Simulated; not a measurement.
# WS2: a relaxation

Aim: for WS2, relax the bulk, then relax bulk Au.

Method: DFT LDA, scalar-relativistic, plane waves, PAW.

3 further runs of the same task are left out: 2 that didn't finish, 1 set aside as unsound or not needed. Runs told in other sessions of the task aren't counted.

**1. Starting point**

The structure is hexagonal, space group P6_3/mmc (No. 194). Conventional cell: a = 3.184 Å, b = 3.184 Å, c = 12.978 Å, α = 90.00°, β = 90.00°, γ = 120.00°. Around W (site symmetry -6m2) lie 6 S at 2.41 Å. Around S (site symmetry 3m) lie 3 W at 2.41 Å.

As a file:

```
W S
1.0
     3.18422    0.00000    0.00000
    -1.59211    2.75762    0.00000
     0.00000    0.00000   12.97828
W S
2 4
Cartesian
  0.0000 1.8384 3.2446
  1.5921 0.9192 9.7337
  0.0000 1.8384 8.1738
  1.5921 0.9192 1.6846
  0.0000 1.8384 11.2936
  1.5921 0.9192 4.8045
```

The structure comes from the Materials Project (structure only).

(A quick probe on a coarse mesh, which set the mesh and smearing, is not shown.)

**3. Relaxing cell and atoms**

input.yaml reads:

```yaml
crystal:
  lattice:
    - [3.18422289, 0.0, 0.0]
    - [-1.59211145, 2.75761792, 0.0]
    - [0.0, 0.0, 12.97828236]
  atoms:
    - { symbol: W, position: [0.33333333, 0.66666667, 0.25] }
    - { symbol: W, position: [0.66666667, 0.33333333, 0.75] }
    - { symbol: S, position: [0.33333333, 0.66666667, 0.62980494] }
    - { symbol: S, position: [0.66666667, 0.33333333, 0.12980494] }
    - { symbol: S, position: [0.33333333, 0.66666667, 0.87019506] }
    - { symbol: S, position: [0.66666667, 0.33333333, 0.37019506] }
basis:
  ecutwfc: 420
kpoints:
  mp_grid: { grid: [12, 12, 2] }
hamiltonian:
  xc: lda
scf:
  occupations: { method: gaussian, width: 0.02 }
output:
  forces: true
  stress: true
  eigenvalues: true
  write_density: true
  write_potential: true
  elf: true
  volumetric_format: npy
relax:
  adjacent_minimum: "off"
  f_tol: 0.005
  max_steps: 80
  cell: { stress_tol: 0.05 }
```

Run with:

```console
> dft run input.yaml --threads 8 --pin off --max-ram 28672MiB --backend cpu --events-out ev --progress --plain --runs-dir out
```

The session goes on with these runs: relaxation repeated; a first look at the start (Au); a loose first relaxation (Au); full relaxation (Au).

**Question.** What will these runs give? Wanted: bulk: relaxed cell; bulk: volume; bulk: formation energy.

**Answer**, as computed:

| quantity | value |
| --- | --- |
| bulk: relaxed cell | a = 3.127 Å, b = 3.127 Å, c = 12.163 Å, α = 90.00°, β = 90.00°, γ = 120.00° |
| bulk: space group (0.01 Å) | P6_3/mmc (No. 194) |
| bulk: volume | 17.16 Å³/atom |
| bulk: formation energy (elements from runs with the same settings, not shown) | -0.95 eV/atom |

**Reading.** Relaxation lowered the bulk's volume by 9.6 %. The shape changed too: the edges of the input's cell moved by -1.8, -1.8, -6.3 %. Measured lattice constant a of WS2: 3.1532 Å (quoted in “Random anion distribution in MSxSe2−x (M = Mo, W) crystals and nanosheets”, 2018, pmc:9078701). This calculation gives 3.127 Å (-0.8 %). Measured lattice constant c of WS2: 12.323 Å (quoted in “Random anion distribution in MSxSe2−x (M = Mo, W) crystals and nanosheets”, 2018, pmc:9078701). This calculation gives 12.163 Å (-1.3 %). 2 values of this kind are on record (12.32 to 12.323 Å); this one was drawn at random among those near their median, those with a stated uncertainty first. That is the cell relaxed with LDA, without thermal expansion or zero-point motion. Spin-orbit coupling is left out, which matters for the bands of Au, W. Where a structure here is layered, its layers are held mostly by dispersion, which this level lacks, so their spacing and the stiffness across them are unreliable there.

**Sources of the measured values.**

From “Random anion distribution in MSxSe2−x (M = Mo, W) crystals and nanosheets”, 2018, pmc:9078701, for a bulk crystal of WS2: lattice constant a 3.1532 ± 0.0004 Å; lattice constant c 12.323 ± 0.005 Å.

Wall time of the runs, where recorded: LDA single point, 0.59 s; LDA cell relaxation (3 runs), 1.6 to 47 s each. They ran on 8 threads of Intel Xeon Platinum 8259CL (Skylake/Cascade Lake) or Intel Xeon at 2.7 GHz. Each time covers all that its run computed. The hosts were shared, and the program was a development build.
